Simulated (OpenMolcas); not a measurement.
# V²⁺ among point charges: CASSCF levels and susceptibility

Aim: the splitting of the states of V²⁺ in the field of 6 point charges, its lowest levels with spin-orbit coupling and its magnetic susceptibility.

Program: OpenMolcas 26.06. Level of theory: state-averaged CASSCF, spin-orbit coupling by RASSI with atomic mean-field integrals. These are calculated values, not measurements, unless marked.

1 further run of the same task is left out (set aside as unsound or not needed).

### Step 1. The system

```
Species                           : V²⁺ (vanadium, Z = 23, 21 electrons)
Basis                             : ANO-RCC-VTZP [6s5p3d2f1g], 59 functions
Scalar Hamiltonian                : DKH2, point nucleus
Inactive shells                   : 1s 2s 2p 3s 3p
Active space                      : 3 electrons in 5 orbitals (3d)
Some configurations of this space : 3d3
Orbitals                          : optimised for each spin and parity, averaged over all roots
```

Outer shells as boxes (Hund's rule):

3d3
```
3d [↑ ][↑ ][↑ ][  ][  ]
```

The ion sits among 6 point charges of -1 e arranged as a tetragonal octahedron (D4h), 2.04 Å from the ion, with the axial distance 2.081 Å.

Each step is its own input file, run in one work folder so that later steps find the files of earlier ones. Labels, J, g values, rates, χT and fits are worked out afterwards by a script from the matrices that RASSI stores. The input lists half of the charges; inversion (Group=XYZ) makes the rest.

### Step 2. GATEWAY and SEWARD: basis and integrals

a.inp

```
&GATEWAY
Coord
1

V 0.0 0.0 0.0
Basis=ANO-RCC-VTZP
Group=XYZ
NoMove
AngMom=0.0 0.0 0.0
AMFI
XField
3 Angstrom 0
2.040000 0.000000 0.000000 -1.000000
0.000000 2.040000 0.000000 -1.000000
0.000000 0.000000 2.080800 -1.000000
&SEWARD
```

The run is started by

```console
> OMP_NUM_THREADS=1 MOLCAS_MEM=1689 MOLCAS_PROJECT=a pymolcas a.inp > a.log
```

The program printed:

```text
Basis set label: V.ANO-RCC...6S5P3D2F1G.

      Electronic valence basis set:
      ------------------
      Associated Effective Charge  23.000000 au
      Associated Actual Charge     23.000000 au
      Nuclear Model: Point charge

      Shell  nPrim  nBasis  Cartesian Spherical Contaminant
         s      21       6        X
         p      15       5        X
         d      10       3                 X
         f       6       2                 X
         g       4       1                 X
                  Relativistic Douglas-Kroll-Hess integrals:
                    - DKH order of Hamiltonian: 2
                    - DKH order of Properties : 0
                  Atomic mean-field integrals
```

### Step 3. Reference wave functions, quartets of even parity, 10 roots

a.inp

```
&RASSCF
FileOrb=start.orb
Symmetry=1
Spin=4
nActEl=3 0 0
Inactive=3 6
Ras2=5 0
CIRoot=10 10 1
SDav=10
CIMx=300
Iter=120 100
PrWF=0.3
OrbListing=Nothing
MaxOrb=0
>>> COPY $Project.JobIph JOB001
```

The run is started by

```console
> OMP_NUM_THREADS=1 MOLCAS_MEM=1689 MOLCAS_PROJECT=a pymolcas a.inp > a.log
```

start.orb holds the contracted functions of the basis, ordered by shell, or the orbitals of the step before.

The program printed (excerpt; [...] marks lines left out):

```text
[...]
      Number of active orbitals                  5
[...]
      Spin quantum number                      1.5
[...]
      Active orbitals                            5   0
[...]
      Number of CSFs                            10
      Number of root(s) required                10
[...]
      Convergence after 17 iterations
[...]
      Natural orbitals and occupation numbers for root  1
      sym 1:   1.000000   1.000000   0.000000   1.000000  -0.000000
      Natural orbitals and occupation numbers for root  2
      sym 1:   1.000000   0.952965   0.952965   0.047035   0.047035
      Natural orbitals and occupation numbers for root  3
      sym 1:   1.000000   0.047035   0.952965   0.952965   0.047035
::    RASSCF root number  1 Total energy:   -950.53743584
::    RASSCF root number  2 Total energy:   -950.52087931
::    RASSCF root number  3 Total energy:   -950.52087931
[...]
::    RASSCF root number  7 Total energy:   -950.50747056
::    RASSCF root number  8 Total energy:   -950.45141630
::    RASSCF root number  9 Total energy:   -950.44967416
::    RASSCF root number 10 Total energy:   -950.44967416
```

### Step 4. Reference wave functions, doublets of even parity, 40 roots

a.inp

```
&RASSCF
FileOrb=start.orb
Symmetry=1
Spin=2
nActEl=3 0 0
Inactive=3 6
Ras2=5 0
CIRoot=40 40 1
SDav=40
CIMx=300
Iter=120 100
PrWF=0.3
OrbListing=Nothing
MaxOrb=0
>>> COPY $Project.JobIph JOB002
```

The program printed (excerpt; [...] marks lines left out):

```text
[...]
      Number of active orbitals                  5
[...]
      Spin quantum number                      0.5
[...]
      Active orbitals                            5   0
[...]
      Number of CSFs                            40
      Number of root(s) required                40
[...]
      Convergence after 21 iterations
[...]
      Natural orbitals and occupation numbers for root  1
      sym 1:   0.998952   0.055566   0.089059   0.928211   0.928211
      Natural orbitals and occupation numbers for root  2
      sym 1:   0.883169   0.084398   0.083466   0.974483   0.974484
      Natural orbitals and occupation numbers for root  3
      sym 1:   0.831073   0.053922   0.197227   0.958888   0.958889
::    RASSCF root number  1 Total energy:   -950.46355709
::    RASSCF root number  2 Total energy:   -950.46289755
::    RASSCF root number  3 Total energy:   -950.46093570
[...]
::    RASSCF root number 27 Total energy:   -950.40275195
::    RASSCF root number 28 Total energy:   -950.40052225
::    RASSCF root number 29 Total energy:   -950.37301727
::    RASSCF root number 30 Total energy:   -950.37172739
```

### Step 5. State interaction with spin-orbit coupling

a.inp

```
&RASSI
NrOfJobIphs=2 10 40
1 2 3 4 5 6 7 8 9 10
1 2 3 4 5 6 7 8 9 10 11 12 13 14 15 16 17 18 19 20 21 22 23 24 25 26 27
28 29 30 31 32 33 34 35 36 37 38 39 40
IphNames
JOB001
JOB002
EJob
SpinOrbit
DIPRint=1.0
SOCoupling=1000.0
Subsets=2
Property=9
'ANGMOM' 1 'ANGMOM' 2 'ANGMOM' 3 'MLTPL  1' 1 'MLTPL  1' 2 'MLTPL  1' 3
'AMFI' 1 'AMFI' 2 'AMFI' 3
SOProperty=3
'ANGMOM' 1 'ANGMOM' 2 'ANGMOM' 3
```

The run is started by

```console
> OMP_NUM_THREADS=1 MOLCAS_MEM=1689 MOLCAS_PROJECT=a pymolcas a.inp > a.log
```

The program printed:

```text
SPIN-FREE ENERGIES:
  (Shifted by EMIN (a.u.) =       -950.5374358412)

 SF State       Relative EMIN(au)   Rel lowest level(eV)    D:o, cm**(-1)      L_eff

     1             0.0000000000        0.0000000000              0.0000         3.0
     2             0.0165565274        0.4505260615           3633.7377         3.0
     3             0.0165565274        0.4505260615           3633.7377         3.0
     4             0.0172276531        0.4687883229           3781.0328         3.0
     5             0.0298761392        0.8129711622           6557.0546         3.0
     6             0.0299652785        0.8153967675           6576.6185         3.0
     7             0.0299652785        0.8153967675           6576.6185         3.0
    11             0.0738787496        2.0103431897          16214.5113         3.8
    12             0.0745382887        2.0282901650          16359.2634         3.9
    13             0.0765001370        2.0816747756          16789.8394         4.0
    14             0.0767799367        2.0892885132          16851.2483         3.9
    15             0.0767799386        2.0892885647          16851.2487         3.9
    16             0.0832225296        2.2646003980          18265.2340         3.6
    17             0.0832225338        2.2646005113          18265.2349         3.6
     8             0.0860195411        2.3407109581          18879.1071         1.1
    18             0.0861068356        2.3430863609          18898.2660         3.8
     9             0.0877616772        2.3881168968          19261.4618         1.0
    10             0.0877616772        2.3881168968          19261.4618         1.0
    19             0.0906550642        2.4668499681          19896.4868         3.5
    20             0.0965881357        2.6282970668          21198.6455         4.5
    21             0.1004813088        2.7342357035          22053.0982         4.2
    22             0.1004813229        2.7342360876          22053.1013         4.2
    23             0.1011316692        2.7519329129          22195.8358         4.1
    24             0.1013933859        2.7590545877          22253.2760         3.8
    25             0.1013933926        2.7590547686          22253.2775         3.8
    26             0.1059511257        2.8830770048          23253.5843         1.5
    27             0.1085186515        2.9529429403          23817.0910         3.6
    28             0.1112346345        3.0268486038          24413.1804         3.4
    29             0.1112346710        3.0268495958          24413.1884         3.4
    30             0.1123220374        3.0564383423          24651.8377         3.7
    31             0.1146104904        3.1187103221          25154.0951         4.0
    32             0.1146105012        3.1187106163          25154.0975         4.0
    33             0.1230265306        3.3477224420          27001.2024         4.7
    34             0.1251518741        3.4055559868          27467.6614         3.3
    35             0.1251518863        3.4055563176          27467.6641         3.3
    36             0.1261700448        3.4332618217          27691.1241         3.1
    37             0.1346838901        3.6649353534          29559.6971         3.4
    38             0.1369135931        3.7256086655          30049.0604         3.5
    39             0.1644185731        4.4740572988          36085.7057         2.9
    40             0.1657084514        4.5091566748          36368.8013         2.9
Eigenvalues of complex Hamiltonian:
   -----------------------------------
  (Shifted by EMIN (a.u.) =       -950.5374358412)

 SO State       Relative EMIN(au)   Rel lowest level(eV)    D:o, cm**(-1)     J-value

     1            -0.0000834336        0.0000000000              0.0000         2.8
     2            -0.0000834336        0.0000000000              0.0000         2.8
     3            -0.0000813481        0.0000567497              0.4577         2.6
     4            -0.0000813481        0.0000567497              0.4577         2.6
     5             0.0162333822        0.4440031768           3581.1271         2.5
     6             0.0162333822        0.4440031768           3581.1271         2.5
     7             0.0164446062        0.4497508765           3627.4855         2.9
     8             0.0164446062        0.4497508765           3627.4855         2.9
     9             0.0165773820        0.4533638887           3656.6264         2.8
    10             0.0165773820        0.4533638887           3656.6264         2.8
    11             0.0167366916        0.4576989256           3691.5908         2.6
    12             0.0167366916        0.4576989256           3691.5908         2.6
    13             0.0171647561        0.4693471542           3785.5401         2.8
    14             0.0171647561        0.4693471542           3785.5401         2.8
    15             0.0172424623        0.4714616465           3802.5946         2.6
    16             0.0172424623        0.4714616465           3802.5946         2.6
    17             0.0293268807        0.8002954240           6454.8179         2.4
    18             0.0293268807        0.8002954240           6454.8179         2.4
    19             0.0293373767        0.8005810328           6457.1215         2.4
    20             0.0293373767        0.8005810328           6457.1215         2.4
    21             0.0295090845        0.8052534399           6494.8070         2.5
    22             0.0295090845        0.8052534399           6494.8070         2.5
    23             0.0303489130        0.8281063390           6679.1281         2.6
    24             0.0303489130        0.8281063390           6679.1281         2.6
    25             0.0303764588        0.8288558987           6685.1737         3.6
    26             0.0303764588        0.8288558987           6685.1737         3.6
    27             0.0309157076        0.8435296063           6803.5251         3.5
    28             0.0309157076        0.8435296063           6803.5251         3.5
    29             0.0738172094        2.0109389425          16219.3164         3.3
    30             0.0738172094        2.0109389425          16219.3164         3.3
    31             0.0744033858        2.0268896128          16347.9672         2.5
    32             0.0744033858        2.0268896128          16347.9672         2.5
    33             0.0765038503        2.0840461656          16808.9659         2.4
    34             0.0765038503        2.0840461656          16808.9659         2.4
    35             0.0765508160        2.0853241655          16819.2737         3.6
    36             0.0765508160        2.0853241655          16819.2737         3.6
    37             0.0770088459        2.0977877937          16919.7996         3.3
    38             0.0770088459        2.0977877937          16919.7996         3.3
    39             0.0827929651        2.2551816978          18189.2671         2.7
    40             0.0827929651        2.2551816978          18189.2671         2.7
    41             0.0835901509        2.2768742280          18364.2291         2.7
Weights of the five most important spin-orbit-free states for each spin-orbit state.

 SO State  Total energy (au)           Spin-free states, spin, and weights
 -------------------------------------------------------------------------------------------------------
    1        -0.000083       1 1.5  0.9957    3 1.5  0.0019    2 1.5  0.0019    4 1.5  0.0003   19 0.5  0.0001
    2        -0.000083       1 1.5  0.9957    3 1.5  0.0019    2 1.5  0.0019    4 1.5  0.0003   19 0.5  0.0001
    3        -0.000081       1 1.5  0.9959    4 1.5  0.0023    2 1.5  0.0008    3 1.5  0.0008   17 0.5  0.0001
    4        -0.000081       1 1.5  0.9959    4 1.5  0.0023    2 1.5  0.0008    3 1.5  0.0008   17 0.5  0.0001
    5         0.016233       2 1.5  0.4891    3 1.5  0.4891    4 1.5  0.0180    7 1.5  0.0014    6 1.5  0.0014
    6         0.016233       2 1.5  0.4891    3 1.5  0.4891    4 1.5  0.0180    7 1.5  0.0014    6 1.5  0.0014
    7         0.016445       2 1.5  0.4865    3 1.5  0.4865    4 1.5  0.0212    1 1.5  0.0032    5 1.5  0.0019
    8         0.016445       2 1.5  0.4865    3 1.5  0.4865    4 1.5  0.0212    1 1.5  0.0032    5 1.5  0.0019
    9         0.016577       3 1.5  0.4803    2 1.5  0.4803    4 1.5  0.0316    5 1.5  0.0042    1 1.5  0.0022
   10         0.016577       3 1.5  0.4803    2 1.5  0.4803    4 1.5  0.0316    5 1.5  0.0042    1 1.5  0.0022
   11         0.016737       3 1.5  0.4958    2 1.5  0.4958    4 1.5  0.0037    7 1.5  0.0016    6 1.5  0.0016
   12         0.016737       3 1.5  0.4958    2 1.5  0.4958    4 1.5  0.0037    7 1.5  0.0016    6 1.5  0.0016
```

Time for these steps: 14 s (1 thread of Arm Neoverse V1, shared host).

States without spin-orbit coupling:

```
state  degeneracy  E (cm-1)  free-ion L (%)
  4B1           1         0         F (100)
   4E           2      3634         F (100)
  4B2           1      3781         F (100)
  4A2           1      6557          F (98)
   4E           2      6577          F (99)
  2B1           1     16215          G (66)
  2A1           1     16359          G (77)
  2A2           1     16790          G (69)
   2E           2     16851          G (65)
   2E           2     18265          G (89)
  4A2           1     18879          P (98)
  2A1           1     18898          G (99)
   4E           2     19261          P (99)
  2B2           1     19896          G (80)
  2A2           1     21199          H (90)
   2E           2     22053          H (71)
  2B2           1     22196          H (72)
   2E           2     22253          H (51)
  2A2           1     23254          P (88)
  2B1           1     23817          H (50)
   2E           2     24413          H (46)
  2A1           1     24652          H (52)
   2E           2     25154          H (66)
  2A2           1     27001          H (82)
```

With spin-orbit coupling:

| E (cm-1) | Degeneracy | Label | 2S+1 | g |
| --- | --- | --- | --- | --- |
| 0.0 | 2 | E3/2 | 4 | 1.87 3.74 3.74 |
| 0.5 | 2 | E1/2 | 4 | 0.00 0.00 5.62 |
| 3581 | 2 | E3/2 | 4 | 1.40 1.40 3.96 |
| 3627 | 2 | E3/2 | 4 | 0.25 1.83 1.83 |
| 3657 | 2 | E1/2 | 4 | 1.40 1.40 2.55 |
| 3692 | 2 | E1/2 | 4 | 1.66 1.66 6.16 |
| 3786 | 2 | E3/2 | 4 | 2.08 3.84 3.84 |
| 3803 | 2 | E1/2 | 4 | 0.03 0.03 6.28 |
| 6455 | 2 | E3/2 | 4 | 0.14 0.14 2.22 |
| 6457 | 2 | E1/2 | 4 | 0.60 2.03 2.03 |
| 6495 | 2 | E3/2 | 4 | 0.08 0.08 3.70 |
| 6679 | 2 | E1/2 | 4 | 1.72 2.43 2.43 |
| 6685 | 2 | E3/2 | 4 | 0.39 0.39 3.13 |
| 6804 | 2 | E1/2 | 4 | 3.97 4.68 4.68 |
| 16219 | 2 | E3/2 | 2 | 1.08 1.08 1.95 |
| 16348 | 2 | E1/2 | 2 | 0.56 1.46 1.46 |
| 16809 | 2 | E1/2 | 2 | 2.10 2.10 4.05 |
| 16819 | 2 | E3/2 | 2 | 0.85 0.85 2.95 |
| 16920 | 2 | E1/2 | 2 | 0.15 0.15 1.03 |
| 18189 | 2 | E3/2 | 2 | 0.08 0.08 2.11 |
| 18364 | 2 | E1/2 | 2 | 0.05 0.05 5.98 |
| 18856 | 2 | E1/2 | 4 | 2.01 3.41 3.41 |
| 18874 | 2 | E3/2 | 4 | 0.01 0.01 5.92 |
| 18933 | 2 | E1/2 | 2 | 2.48 2.48 2.53 |

The table of states holds 24 of 37 computed; the rest, higher up, is left out. Principal g values are given for doublets only; a zero marks a field direction without first-order Zeeman splitting.

Powder χT (cm³ K/mol): 1.63 at 2 K, 1.64 at 5 K, 1.65 at 10 K, 1.65 at 20 K, 1.67 at 50 K, 1.70 at 100 K, 1.72 at 150 K, 1.75 at 200 K, 1.78 at 250 K, 1.81 at 300 K.

Orbitals of the lowest block (energies include the constant potential of the surroundings):

```
shell     space  energy (hartree)  mean occupation  ⟨r²⟩ (bohr²)
   1s  inactive         -201.9440            2.000       0.00589
   2s  inactive          -23.2274            2.000         0.111
   2p  inactive          -19.1360            6.000        0.0916
   3s  inactive           -2.2885            2.000          1.04
   3p  inactive           -1.0938            6.000          1.22
   3d      RAS2                              3.000          2.15
```

### Step 6. What came out

```
                                            quantity                              value
                                              method                             CASSCF
                              spin-free ground state    4B1, 1-fold in its orbital part
first state of the same spin within the active space                    4E at 3630 cm⁻¹
                                        lowest level  2-fold E3/2, g = 1.87, 3.74, 3.74
                                          next level                           0.5 cm⁻¹
                                         χT at 300 K                     1.81 cm³ K/mol
                           effective moment at 300 K                            3.80 μB
```

In words: The spin-free ground state (4B1) comes to 100 % from free-ion F terms and keeps the highest spin of the shell. χT at 300 K is 1.81, against 1.88 cm³ K/mol for the spin alone; near agreement at one temperature doesn't show that the orbital moment is quenched. The field of point charges can differ much from that of real complexes. Point charges carry no covalency, so the field is a model and not that of real ligands.
